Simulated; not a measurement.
# CHClGe+ (doublet): one geometry, many settings

Aim: run CHClGe+ (doublet) at one geometry under a spread of methods and options, and see what each costs and gives.

Program: an electronic-structure code, Gaussian basis. Level of theory: the settings change from run to run. These are calculated values, not measurements.

20 further runs of the same task are left out: 12 that didn't finish, 8 set aside as unsound or not needed.

### 1 What is computed

The geometry is a PBE0/def2-TZVP stationary point (not a proven minimum) of the parent state, kept for this charge and spin. No spin-orbit coupling is included. The filled d shell of Ge may be among the frozen orbitals whatever the setting's name suggests; the logs give the count.

4 atoms, charge 1, spin multiplicity 2.

Atoms are counted from 1 here; the program's logs count them from 0.

Bond lengths: Cl1–C2 1.734 Å, C2–Ge3 1.812 Å, C2–H4 1.087 Å. Angles: Cl1–C2–Ge3 120.3°, Cl1–C2–H4 112.8°, Ge3–C2–H4 126.9°.

### 2 CISD/STO-3G

File in.yaml:

```yaml
crystal:
  periodic: [false, false, false]
  atoms:
    - {symbol: Cl, position_ang: [0.000000, -0.175004, 1.999233]}
    - {symbol: C, position_ang: [0.000000, 0.759281, 0.538339]}
    - {symbol: Ge, position_ang: [0.000000, -0.065528, -1.074810]}
    - {symbol: H, position_ang: [0.000000, 1.830346, 0.723794]}
basis:
  gaussian: {orbitals: STO-3G}
total_charge: 1
magnetization: {spin_polarized: false, initial_magnetization: 1}
correlation: {active_space: {ras: {orbitals: [12, 1, 5], electrons: 25, max_holes: 2, max_particles: 2}, fixed_orbitals: true}}
```

Started as:

```
$ dft run in.yaml --threads 1 --pin off --events-out ev --progress --plain --max-ram 2393MiB
```

Log:

```text
Functional definition: HF
  name "HF"
  cite "Fock, Z. Phys. 61, 126 (1930) doi:10.1007/BF01340294"
  parent pbe
  exchange = exact_x
  correlation = 0
355 factors; integrals over basis functions are off by at most 2.6e-5 eV
mean field evaluation 1: about -69225.0559 eV, gradient 1.5e1 eV
mean field evaluation 2: about -69225.1013 eV, gradient 1.5e1 eV
mean field evaluation 4: about -69226.5374 eV, gradient 3.4e0 eV
mean field evaluation 8: about -69226.6068 eV, gradient 2.8e-4 eV
mean field evaluation 16: about -69223.9092 eV, gradient 1.3e0 eV
mean field evaluation 32: about -69226.5931 eV, gradient 1.0e0 eV
mean field -69226.60595096 eV, -2544.0308452190 hartree, gradient 9.7e-7 eV, S^2 0.750000; 5 other end points of the search recorded, 0 dependent functions left out
reference -69226.60595096 eV, -2544.0308452190 hartree; 28, 27 occupied and 5, 6 virtual orbitals, 355 factors
state -69229.52739627 eV, -2544.1382063537 hartree
Total energy: -69229.52739627 eV, -2544.1382063537 hartree
```

Wall time 8 s (1 thread of Intel Xeon at 2.50GHz, shared host).

From the report: 5,033 determinants.

### 3 HF/6-31G*

File in.yaml:

```yaml
crystal:
  periodic: [false, false, false]
  atoms:
    - {symbol: Cl, position_ang: [0.000000, -0.175004, 1.999233]}
    - {symbol: C, position_ang: [0.000000, 0.759281, 0.538339]}
    - {symbol: Ge, position_ang: [0.000000, -0.065528, -1.074810]}
    - {symbol: H, position_ang: [0.000000, 1.830346, 0.723794]}
basis:
  gaussian: {orbitals: "6-31G*"}
total_charge: 1
magnetization: {spin_polarized: true, initial_magnetization: 1}
hamiltonian: {xc: hf}
output: {forces: true, orbitals: {seedname: orbitals}}
```

Same command.

Log, shortened:

```text
Functional definition: HF
  name "HF"
  cite "Fock, Z. Phys. 61, 126 (1930) doi:10.1007/BF01340294"
  parent pbe
[...]
652 factors; integrals over basis functions are off by at most 7.5e-4 eV
[...]
mean field -70005.92137189 eV, -2572.6701586990 hartree, gradient 2.5e-5 eV, S^2 0.761440; 1 other end points of the search recorded, 0 dependent functions left out
[...]
reference -70005.92137189 eV, -2572.6701586990 hartree; 28, 27 occupied and 43, 44 virtual orbitals, 652 factors
Total energy: -70005.92137189 eV, -2572.6701586990 hartree
Atom 0 at     0.000000    -0.175004     1.999233 Å, force     0.000000     0.455666    -0.934007 eV/Å
Atom 1 at     0.000000     0.759281     0.538339 Å, force    -0.000000     1.102764     3.444940 eV/Å
Atom 2 at     0.000000    -0.065528    -1.074810 Å, force     0.000000    -1.286459    -2.377392 eV/Å
Atom 3 at     0.000000     1.830346     0.723794 Å, force     0.000000    -0.271970    -0.133540 eV/Å
Dipole moment:     0.000000     0.281808    -0.575100 e Å
```

Run time: 30 s. Hardware: 1 thread of Intel Xeon at 2.50GHz, shared host.

From the report: ⟨S²⟩ of the determinant 0.761 (pure doublet: 0.75).

### 4 BCCD on UHF/STO-3G

Changes to in.yaml since step 3:

```diff
@@ -8,6 +8,5 @@
 basis:
-  gaussian: {orbitals: "6-31G*"}
+  gaussian: {orbitals: STO-3G}
 total_charge: 1
 magnetization: {spin_polarized: true, initial_magnetization: 1}
-hamiltonian: {xc: hf}
-output: {forces: true, orbitals: {seedname: orbitals}}
+correlation: {method: bccd, electrons: outside_noble_gas}
```

Launched as before.

Log, shortened:

```text
Functional definition: HF
  name "HF"
  cite "Fock, Z. Phys. 61, 126 (1930) doi:10.1007/BF01340294"
  parent pbe
[...]
355 factors; integrals over basis functions are off by at most 2.6e-5 eV
[...]
mean field -69226.69242639 eV, -2544.0340231324 hartree, gradient 1.6e-6 eV, S^2 0.766043; 16 other end points of the search recorded, 0 dependent functions left out
determinant -69226.69242639 eV, -2544.0340231324 hartree, with singles and doubles -69229.68556404 eV, -2544.1440189123 hartree
determinant -69224.95256437 eV, -2543.9700843825 hartree, with singles and doubles -69227.95827763 eV, -2544.0805423073 hartree
determinant -69224.49256312 eV, -2543.9531796485 hartree, with singles and doubles -69227.93908116 eV, -2544.0798368500 hartree
determinant -69224.47540452 eV, -2543.9525490815 hartree, with singles and doubles -69226.99865533 eV, -2544.0452768383 hartree
determinant -69224.01911641 eV, -2543.9357808025 hartree, with singles and doubles -69228.09807981 eV, -2544.0856799426 hartree
determinant -69223.82978263 eV, -2543.9288229145 hartree, with singles and doubles -69226.63432752 eV, -2544.0318880382 hartree
determinant -69223.62390101 eV, -2543.9212569045 hartree, with singles and doubles -69226.79540833 eV, -2544.0378076490 hartree
determinant -69223.38033330 eV, -2543.9123059562 hartree, with singles and doubles -69226.39550142 eV, -2544.0231113411 hartree
20 core orbitals not correlated, not the lowest: weight in the atoms' cores, before any rotation towards them, 0.690 or more for the frozen orbitals, at most 0.282 for the correlated occupied ones
reference -69226.69242639 eV, -2544.0340231324 hartree; 8, 7 occupied and 5, 6 virtual orbitals, 355 factors
second order -2.17558058 eV of doubles, -0.00000000 eV of singles
cycle   1  -2.97981525 eV  change    1.3e-2 eV  update   1.3e-2
[...]
cycle   9  -2.97066422 eV  change    5.6e-6 eV  update   1.6e-5
Total energy: -69229.66309061 eV, -2544.1431930290 hartree
```

Wall time 31 s (1 thread of Intel Xeon at 2.50GHz, shared host).

From the report: ⟨S²⟩ of the determinant 0.766 (pure doublet: 0.75); correlation -2.9707 eV; largest double amplitude 0.09.

### 5 CCSDT/STO-3G

Changes to in.yaml since step 4:

```diff
@@ -8,5 +8,8 @@
 basis:
-  gaussian: {orbitals: STO-3G}
+  gaussian: {orbitals: STO-3G, fitting: {mean_field: def2-universal-jkfit}}
 total_charge: 1
-magnetization: {spin_polarized: true, initial_magnetization: 1}
-correlation: {method: bccd, electrons: outside_noble_gas}
+magnetization: {spin_polarized: false, initial_magnetization: 1}
+hamiltonian: {xc: {name: PBE0}, pseudopotentials: {relativity: scalar}}
+correlation: {method: ccsdt, electrons: valence}
+accuracy: high
+scf: {lower_state_search: full}
```

Launched as before.

Log, shortened:

```text
Functional definition: PBE0
  name "PBE0"
  cite "Adamo & Barone, J. Chem. Phys. 110, 6158 (1999) doi:10.1063/1.478522"
  cite "Perdew, Burke & Ernzerhof, Phys. Rev. Lett. 77, 3865 (1996) doi:10.1103/PhysRevLett.77.3865"
  parent pbe
[...]
487 factors; integrals over basis functions are off by at most 1.6e-2 eV
[...]
mean field -69760.17613157 eV, -2563.6391876894 hartree, gradient 2.1e-8 eV, S^2 0.750000; 9 other end points of the search recorded, 0 dependent functions left out
[...]
15 core orbitals not correlated: weight in the atoms' cores, before any rotation towards them, 1.000 or more for the frozen orbitals, at most 0.000 for the correlated occupied ones
reference -69712.74029125 eV, -2561.8959527111 hartree; 13, 12 occupied and 5, 6 virtual orbitals, 487 factors
second order -2.90434016 eV of doubles, -0.50484007 eV of singles
cycle   1  -3.53820437 eV  change   -1.4e-1 eV  update   9.3e-2
[...]
cycle  39  -4.01770414 eV  change   -1.1e-9 eV  update   2.9e-9
Total energy: -69716.75799539 eV, -2562.0436006148 hartree
Relativity: scalar
```

It took 77 s on 1 thread of Intel Xeon at 2.50GHz, shared host.

From the report: correlation -4.0177 eV; T1 0.025; largest double amplitude 0.09. The orbitals are Kohn-Sham ones, so correlation energy and T1 don't compare with those on Hartree-Fock orbitals.

### 6 All runs side by side

| level | correlated | functions | energy (eV) | time |
| --- | --- | --- | --- | --- |
| CISD/STO-3G | valence | 33 | -69229.5274 | 8 s |
| HF/6-31G* |  | 71 | -70005.9214 | 30 s |
| BCCD on UHF/STO-3G | outside noble gas | 33 | -69229.6631 | 31 s |
| CCSDT/STO-3G (on PBE0 orbitals, relativity set) | valence | 33 | -69716.7580 | 77 s |

### 7 What came out

| quantity | value |
| --- | --- |
| runs | 4 |
| quickest | CISD/STO-3G, 8 s |
| slowest | CCSDT/STO-3G (on PBE0 orbitals, relativity set), 77 s |

**Reading.** Total energies in different bases, with other cores or another treatment of relativity can't be set against each other. CCSDT/STO-3G (on PBE0 orbitals, relativity set) took 10 times as long as CISD/STO-3G; the jobs differ in more than the method.
